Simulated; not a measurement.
# TiPt: stress in a strained cell, part 2 of 2

TiPt is deformed so: zz strain of -1 %. What stress and forces result, by LAPW, PAW and all-electron datasets made for the crystal?

DFT PBEsol; a database cell (COD). «Crystal datasets» are all-electron PAW datasets made for this crystal. The steps go on from the part before.

### 5 All-electron PAW on datasets made for the crystal

File input.yaml:

```yaml
crystal:
  lattice:
    - [3.192, 0.0, 0.0]
    - [0.0, 3.192, 0.0]
    - [0.0, 0.0, 3.16008]
  atoms:
    - { symbol: Ti, position: [0.5, 0.5, 0.5] }
    - { symbol: Pt, position: [0.0, 0.0, 0.0] }
kpoints:
  mp_grid: { grid: [10, 10, 10] }
scf:
  occupations: { method: fermi_dirac, width: 0.05 }
hamiltonian:
  xc: pbesol
  pseudopotentials: { kind: all_electron, datasets: crystal }
output:
  forces: true
  stress: true
  eigenvalues: true
  efg: { contact_densities: true }
```

Launch:

```sh
dft run input.yaml --threads 1 --pin off --max-ram 3072MiB --backend cpu --events-out ev --progress --plain --runs-dir out
```

The program printed:

```text
hamiltonian.pseudopotentials.datasets: crystal makes datasets for this crystal and solves the spheres of its atoms anew in each pass: cutoff 260.0 eV, the density's 1040.0 eV; for an error of 0.50 meV an atom under PBE, 1.0 meV for the cell; an energy difference from a run of another recipe may be off by several times the error for the cell, under r2SCAN by more, where some 0.1 meV an atom stays at smaller errors; Ti in spheres of 1.376 Å, 4 of its electrons in bands, 8 on its site; Pt in spheres of 1.376 Å, 10 of its electrons in bands, 8 on its site; only band paths and densities of states list, in semicore columns, the levels of the semicore shells that are solved separately: 3s of Ti, 3p of Ti, 5s of Pt, 5p of Pt
band count auto-derived: 13 (N_el = 14.0; filled up to band 7; 11 by the electrons, moments and atoms)
Pt: output.efg is read without spin–orbit coupling, which moves field gradients at and beside such atoms by some per cent and up to a factor of two; PAW files take it under magnetization.noncollinear and magnetization.spin_orbit
Engine: dft
Pseudopotentials: kind: all_electron
Pseudopotential: Ti, paw, valence charge 12, recommended cutoff 260 eV (normal), Koelling and Harmon's equation, gaussian nucleus
Pseudopotential: Pt, paw, valence charge 18, recommended cutoff 260 eV (normal), Koelling and Harmon's equation, gaussian nucleus
Functional definition: PBEsol
  exchange = pbesol_x
  correlation = pbesol_c
Crystal: 2 atoms, lattice volume = 32.198 Å³
Basis set: ecut = 260 eV, 305 PW (Γ), exchange–correlation on 36×36×36 points (8 copies of the dense FFT grid, shifted against one another)
Bands: 13, of which v1, the nominal top of the filled ones, is band 7 counted from 1 (6 counted from 0)
Symmetry: 16 space group operations
Space group: P4/mmm (ITA 123), of the structure as read, at distance tolerance 3.2e-5 Å
k-points: 126 of 1000
Non-local potential: Ti, projectors of the file, l = 0: 1, l = 1: 1, l = 2: 2
Non-local potential: Pt, projectors of the file, l = 0: 1, l = 1: 1, l = 2: 2
PAW form: soft (Blöchl's): semilocal exchange-correlation on the pseudo side does not see the compensation charge
PAW one-centre angular grid: Ti, 590 points (default); XC on its mesh's 1951 points in the sphere
PAW one-centre angular grid: Pt, 590 points (default); XC on its mesh's 1817 points in the sphere
Initial density: superposition of atomic densities (neutral atoms: chi_scale 0, normalization atom)
Initial wavefunctions: pseudopotential atomic-orbital guess
Functional: x = pbesol(κ = 0.804, μ = 0.12345679012345678), c = pbesol(β = 0.046)
iter 1 solved again at ethr=4.97e-2 eV; its pass at ethr=1.00e-1 eV (dr2=6.95e0 eV) is discarded
SCF iter   1: F=—  HF=-524028.521777 eV  |F-HF|=—  |Δ(HF+E_count)|=         —  Δρ=1.33e-1  dr2=7.02e0  ethr=4.97e-2  ⟨swp⟩=2.0  Hψ=9687  notcnv=0
preconditioner: auto → none  [metal: Δε(μ)=0.004 eV  Ē_g=6.376 eV  σ=0.050 eV  W_gap=0.02  n_scr=6 (ndim 8)  ℏωp=24.5 eV  f_vac=0.000  D(μ)=3.30/eV (n_scr^D=32)  sad-step TF]
SCF iter   2: F=—  HF=-524027.578398 eV  |F-HF|=—  |Δ(HF+E_count)|=   9.43e-1  Δρ=5.11e-2  dr2=9.04e-1  ethr=4.97e-2  ⟨swp⟩=2.0  Hψ=3277  notcnv=0
SCF iter   3: F=—  HF=-524027.411372 eV  |F-HF|=—  |Δ(HF+E_count)|=   1.67e-1  Δρ=5.10e-2  dr2=1.44e0  ethr=6.46e-3  ⟨swp⟩=3.2  Hψ=4518  notcnv=0  defer=2
SCF iter   4: F=—  HF=-524027.284443 eV  |F-HF|=—  |Δ(HF+E_count)|=   1.27e-1  Δρ=2.86e-2  dr2=4.23e-1  ethr=6.46e-3  ⟨swp⟩=3.0  Hψ=3697  notcnv=0
SCF iter   5: F=—  HF=-524027.274709 eV  |F-HF|=—  |Δ(HF+E_count)|=   9.73e-3  Δρ=9.96e-3  dr2=5.24e-2  ethr=3.02e-3  ⟨swp⟩=2.2  Hψ=3306  notcnv=0
iter 6 solved again at ethr=8.22e-6 eV; its pass at ethr=3.74e-4 eV (dr2=1.15e-3 eV) is discarded
SCF iter   6: F=—  HF=-524027.275230 eV  |F-HF|=—  |Δ(HF+E_count)|=   5.21e-4  Δρ=1.70e-3  dr2=1.21e-3  ethr=8.22e-6  ⟨swp⟩=2.2  Hψ=8975  notcnv=0  defer=1
SCF iter   7: F=—  HF=-524027.275248 eV  |F-HF|=—  |Δ(HF+E_count)|=   1.86e-5  Δρ=4.82e-4  dr2=9.09e-5  ethr=8.22e-6  ⟨swp⟩=2.0  Hψ=2630  notcnv=0
SCF iter   8: F=—  HF=-524027.275247 eV  |F-HF|=—  |Δ(HF+E_count)|=   1.19e-6  Δρ=7.32e-5  dr2=1.23e-6  ethr=6.50e-7  ⟨swp⟩=2.8  Hψ=2749  notcnv=0  defer=1
SCF iter   9: F=-524027.275247 eV  HF=-524027.275247 eV  |F-HF|=1.25e-8  |Δ(HF+E_count)|=   8.68e-8  Δρ=9.71e-6  dr2=1.78e-8  ethr=8.82e-9  ⟨swp⟩=3.3  Hψ=3212  notcnv=0
SCF 1 converged in 9 iterations: F = -524027.275247 eV  dr2 = 1.78e-8
  Residual-converged pass: ⟨swp⟩=4.0  Hψ=4200  notcnv=0  max |occ|·‖R‖ = 5.2e-6 eV (tolerance 5.3e-6 eV)  dr2=1.95e-8  dr2_onsite=3.66e-8  max |Δocc| = 2.2e-9
SCF converged after 9 iterations
Free energy (F): -524027.275247 eV
Harris-Foulkes:  -524027.275247 eV  (|F-HF|=1.25e-8)
Internal energy: -524027.254199 eV  (E = F + TS)
E sigma→0 (E₀):  -524027.264723 eV
Entropy (-TS):   -0.021048 eV (-10.524 meV/atom)
Past the cutoff: the bands carry plane waves up to 1.75 times it, of which those up to 1.5 times it add -0.000522 eV an atom, each by itself; the spheres take 0.000301 eV an atom off the energy for waves past 1.75 times it
By the cutoff:   a pressure is off by up to 0.008 GPa (1.2 times the spheres' own share and the shells' term, over an atom's volume, and 0.004 GPa: a bound that held against runs at twice the plane waves)
Past the cutoffs: a stress includes 0.0029 GPa for waves and charges beyond them, in addition to the slope of what the spheres take
In the spheres:  the bands' charges fall short by 2.0e-6 e at most (sound up to 1e-3), those of shells solved beside the bands by 3.3e-6 e (sound up to 5e-4)
Fermi energy:    21.202631 eV
--- Per-component energies (eV) ---
  The terms above E_closure are by the made datasets' own strengths, without shells solved beside the bands.
--- Forces (eV/Å), atoms counted from 1 ---
  atom   1  Ti     0.00000000    -0.00000000     0.00000000
  atom   2  Pt     0.00000000     0.00000000     0.00000000
  max |Σ_I F_I| component: 5.13e-30 eV/Å
--- Stress (GPa, compression-positive) ---
       -7.059417       0.000000       0.000000
        0.000000      -7.059417       0.000000
        0.000000       0.000000      -7.259830
  P = ⅓ Tr σ = -7.1262 GPa (-71.262 kbar)
  It holds what live shells' own plane waves past their cutoff add
--- PAW observables at the nuclei: V_zz in 10²¹ V/m², potentials from the cell's mean, atoms counted from 1 ---
  atom   1  Ti V_zz =    -0.075331   η = 0.0000   by run symmetry: allowed
            electrostatic potential = -2536.147354 V   contact ρ = 56688.462787 e/Å³
  atom   2  Pt V_zz =    -0.149344   η = 0.0000   by run symmetry: allowed
            electrostatic potential = -16118.447728 V   contact ρ = 12062427.543498 e/Å³
--- Band table (eV; the first three rows and the last of 126) ---
  k-point 0: bands = ["12.5177", "15.5903", "15.5927", "18.1988", "18.2629", "18.2629", "21.8106", "21.8905", "23.4483", "23.4483", "23.4545"]
  k-point 1: bands = ["12.7109", "15.6668", "15.7185", "18.2164", "18.2164", "18.2462", "21.7493", "21.8634", "23.1371", "23.1371", "23.3752"]
  k-point 2: bands = ["13.2603", "15.8834", "16.0671", "18.0977", "18.0977", "18.3768", "21.3654", "21.9606", "22.4961", "22.4961", "23.1617"]
  k-point 125: bands = ["16.4739", "16.4739", "16.5154", "19.2319", "19.2319", "19.2609", "19.7916", "19.8431", "23.4028", "23.4495", "25.1078"]
```

It took 13 s on 1 thread of Arm Neoverse V2, shared host; peak memory 0.57 GiB.

Read from it: pressure -7.13 GPa; no gap; Vzz Ti1 -0.08 (η = 0.00), Pt2 -0.15 (η = 0.00) (10²¹ V/m²).

### 6 Stress and forces compared

Stress (GPa, compression positive):

```
          method     xx     yy     zz    yz    xz    xy
            LAPW  -7.06  -7.06  -7.26  0.00  0.00  0.00
             PAW  -7.05  -7.05  -7.24  0.00  0.00  0.00
crystal datasets  -7.06  -7.06  -7.26  0.00  0.00  0.00
```

```
          method  pressure (GPa)  Vzz Ti1 (10²¹ V/m²)  Vzz Pt2 (10²¹ V/m²)  SCF cycles, all passes
            LAPW           -7.13                    –                    –                      11
             PAW           -7.12                -0.07                -0.16                       6
crystal datasets           -7.13                -0.08                -0.15                       9
```

### 7 What came out

What follows sums up all 2 parts.

```
                                 quantity                                              value
                                 pressure  LAPW -7.13, PAW -7.12, crystal datasets -7.13 GPa
largest shear or deviatoric stress (LAPW)                                           0.13 GPa
```

What this shows: The largest part of the stress beyond the pressure is 0.13 GPa in size, in the zz component; the atoms are carried along and not relaxed. No run of the undeformed cell stands beside it, so the pressure holds what the given cell had before the change. PAW: stress within 0.02 GPa of LAPW. Crystal datasets: stress within 0.01 GPa of LAPW. Spin-orbit coupling is left out, though the cell holds Pt; in elements this heavy it can shift bands and gaps by tenths of an eV.
